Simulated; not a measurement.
# Sn2PbS3: one candidate of a structure search, part 2 of 2

The task: take a trial cell of Sn2PbS3 to zero force and stress.

DFT PBE, scalar-relativistic, plane waves, PAW. Earlier steps stand in the parts before.

### Step 4. Second relaxation, mesh chosen anew

input.yaml reads:

```yaml
crystal:
  lattice:
    - [3.614841758, -6.2537144118, 0.0170860538]
    - [3.614841758, 6.2537144118, 0.0170860538]
    - [-2.3937764943, 0.0, 3.4602254662]
  atoms:
    - { symbol: Sn, position: [0.6724527808, 0.0034811055, 0.0295703806] }
    - { symbol: Sn, position: [0.0034811055, 0.6724527808, 0.0295703806] }
    - { symbol: Pb, position: [0.3453036286, 0.3453036286, 0.0466781518] }
    - { symbol: S, position: [0.2089609277, 0.5507712369, 0.6049487371] }
    - { symbol: S, position: [0.8522263205, 0.8522263205, 0.5838716129] }
    - { symbol: S, position: [0.5507712369, 0.2089609277, 0.6049487371] }
basis:
  ecutwfc: 420
kpoints:
  mp_grid: { grid: [8, 8, 12] }
hamiltonian:
  xc: pbe
scf:
  occupations: { method: gaussian, width: 0.1 }
output:
  forces: true
  stress: true
  eigenvalues: true
relax:
  adjacent_minimum: "off"
  f_tol: 0.01
  max_steps: 80
  cell: { stress_tol: 0.05 }
```

Launch:

```bash
$ dft run input.yaml --threads 1 --pin off --max-ram 2560MiB --backend cpu --events-out ev --progress --plain --runs-dir out
```

Standard output (excerpt; [...] marks lines left out):

```text
Warning: RAYON_NUM_THREADS=1 ignored (pool sized by the plan → 1); use --threads N
[...]
Pseudopotentials: kind: paw
Pseudopotential: Sn, paw, valence charge 14, recommended cutoff 420 eV (normal), Sn.paw
Pseudopotential: Pb, paw, valence charge 14, recommended cutoff 420 eV (normal), Pb.paw
Pseudopotential: S, paw, valence charge 6, recommended cutoff 420 eV (normal), S.paw
Functional definition: PBE
[...]
Crystal: 6 atoms, lattice volume = 156.957 Å³
Basis set: ecut = 420 eV, 3033 PW (Γ), exchange–correlation on 100×100×60 points (8 copies of the dense FFT grid, shifted against one another)
Bands: 36, of which v1, the nominal top of the filled ones, is band 30 counted from 1 (29 counted from 0)
Symmetry: 2 space group operations
Space group: Cm (ITA 8), of the structure as read, at distance tolerance 5.4e-5 Å
k-points: 222 of 768 (time reversal used)
[...]
       -0.000000       0.006076      -0.000000
        0.010043      -0.000000       0.006948
  P = ⅓ Tr σ = -0.0011 GPa (-0.011 kbar)
--- Band table (eV; the first three rows and the last of 222) ---
[...]
--- Relaxed structure (1 steps of the walk, 1 accepted, 1 SCFs on fresh bases) ---
  F+E_penalty+E_count = -26663.75919571 eV   max|allowed force component| = 6.865e-3 eV/Å   (the final SCF, on the basis selected at the relaxed cell)
  cell:  # Å, volume = 156.9566 Å³
    - [3.614841758, -6.2537144118, 0.0170860538]
    - [3.614841758, 6.2537144118, 0.0170860538]
    - [-2.3937764943, 0.0, 3.4602254662]
  atoms:
    - { symbol: Sn, position: [0.6724527807999999, 0.003481105499999977, 0.0295703806] }
    - { symbol: Sn, position: [0.003481105499999977, 0.6724527807999999, 0.0295703806] }
    - { symbol: Pb, position: [0.3453036286, 0.3453036286, 0.04667815179999999] }
    - { symbol: S, position: [0.20896092770000005, 0.5507712369, 0.6049487371] }
    - { symbol: S, position: [0.8522263205, 0.8522263205, 0.5838716128999999] }
    - { symbol: S, position: [0.5507712369, 0.20896092770000005, 0.6049487371] }
```

Wall time 8.6 min (1 thread of Intel Xeon at 2.50GHz (Skylake/Cascade Lake), shared host); peak memory 1.1 GiB.

Step by step:

| step | E - E(step 1) (eV/cell) | largest force component (eV/Å) | pressure (GPa) | volume (Å³) |
| --- | --- | --- | --- | --- |
| 1 | 0.0000 | 0.0069 | 0.00 | 156.96 |
| 2 | 0.0000 | 0.0069 | 0.00 | 156.96 |

Step 1 is the start. Step 2 repeats the geometry before it on a plane-wave basis chosen anew for that cell, so its energy need not be comparable with the rows above.

Lengths and angles in the start's conventional setting:

|  | before | after | change |
| --- | --- | --- | --- |
| a (Å) | 7.230 | 7.230 | 0.0 % |
| b (Å) | 12.507 | 12.507 | 0.0 % |
| c (Å) | 4.208 | 4.208 | 0.0 % |
| volume (Å³/atom) | 26.16 | 26.16 | 0.0 % |
| shortest distance (Å) | 2.735 | 2.735 | 0.0 % |
| space group (0.01 Å) | Cm | Cm | same |

The run keeps the 2 symmetry operations of the start, so it could not have lowered the symmetry.

### Step 5. Variant: ecutrho_ratio 6

input.yaml, as its differences from that of step 4:

```diff
@@ -14,2 +14,3 @@
   ecutwfc: 420
+  ecutrho_ratio: 6
 kpoints:
@@ -22,8 +23,3 @@
   forces: true
+  eigenvalues: true
   stress: true
-  eigenvalues: true
-relax:
-  adjacent_minimum: "off"
-  f_tol: 0.01
-  max_steps: 80
-  cell: { stress_tol: 0.05 }
```

Launch:

```bash
$ dft run input.yaml --threads 1 --pin off --max-ram 2560MiB --backend cpu --events-out ev --progress --plain --runs-dir out
```

Standard output (excerpt; [...] marks lines left out):

```text
Warning: RAYON_NUM_THREADS=1 ignored (pool sized by the plan → 1); use --threads N
[...]
[... 5 set-up lines as earlier in the session ...]
[...]
Crystal: 6 atoms, lattice volume = 156.957 Å³
Basis set: ecut = 420 eV, 3033 PW (Γ), exchange–correlation on 120×120×72 points (8 copies of the dense FFT grid, shifted against one another)
Bands: 36, of which v1, the nominal top of the filled ones, is band 30 counted from 1 (29 counted from 0)
[... 2 set-up lines as earlier in the session ...]
k-points: 222 of 768 (time reversal used)
[...]
SCF iter   7: F=-26663.759205 eV  HF=-26663.759205 eV  |F-HF|=5.71e-9  |Δ(HF+E_count)|=   1.15e-7  Δρ=3.14e-6  dr2=3.08e-8  ethr=1.67e-10  ⟨swp⟩=9.3  Hψ=37701  notcnv=0
[...]
SCF converged after 7 iterations
Free energy (F): -26663.759205 eV
[...]
E sigma→0 (E₀):  -26663.759133 eV
Entropy (-TS):   -0.000144 eV (-0.024 meV/atom)
Fermi energy:    8.158378 eV
[...]
--- Forces (eV/Å), atoms counted from 1 ---
  atom   1  Sn    -0.00066824    -0.00298198    -0.00091856
  atom   2  Sn    -0.00066824     0.00298198    -0.00091856
  atom   3  Pb     0.00195336     0.00000000     0.00251019
  atom   4  S      0.00123553    -0.00687076     0.00073943
  atom   5  S     -0.00312634     0.00000000    -0.00220805
  atom   6  S      0.00123553     0.00687076     0.00073943
[...]
--- Stress (GPa, compression-positive) ---
       -0.016143      -0.000000       0.010057
       -0.000000       0.006106      -0.000000
        0.010057      -0.000000       0.006967
  P = ⅓ Tr σ = -0.0010 GPa (-0.010 kbar)
--- Band table (eV; the first three rows and the last of 222) ---
[...]
```

It took 4.1 min on 1 thread of Intel Xeon at 2.50GHz (Skylake/Cascade Lake), shared host; peak memory 1.1 GiB.

```
    run     ending  energy change  pressure (GPa)  gap (eV)  force (eV/Å)  cycles     time
 step 4  converged              0             0.0      0.05          0.01       -  8.6 min
variant  converged   0.0 meV/atom             0.0      0.05          0.01       7  4.1 min
```

Changing the numerical grids hardly moves the energy: 0.0 meV/atom.

### Step 6. Results

The summary covers parts 1 to 2. Changes of volume or cell count from the first structure of part 1.

| quantity | value |
| --- | --- |
| symmetry at the end (tolerance 0.05 Å) | space group Cm (No. 8) |
| conventional cell | a = 7.230 Å, b = 12.507 Å, c = 4.208 Å, α = 90.00°, β = 124.40°, γ = 90.00° |
| volume | 26.16 Å³/atom |
| energy over the elements, grey Sn | -0.46 eV/atom |
| gap on the mesh | 0.05 eV |

**Reading.** The space group Cm (No. 8) is kept, and the volume per atom shrinks by 0.6 % from the first guess. A negative formation energy is needed for stability but isn't enough; other structures and compounds were not set against it here. No finished test with a distortion of lower symmetry is shown, so the end may be a saddle point. Spin-orbit coupling is left out, which matters for the bands of Pb.
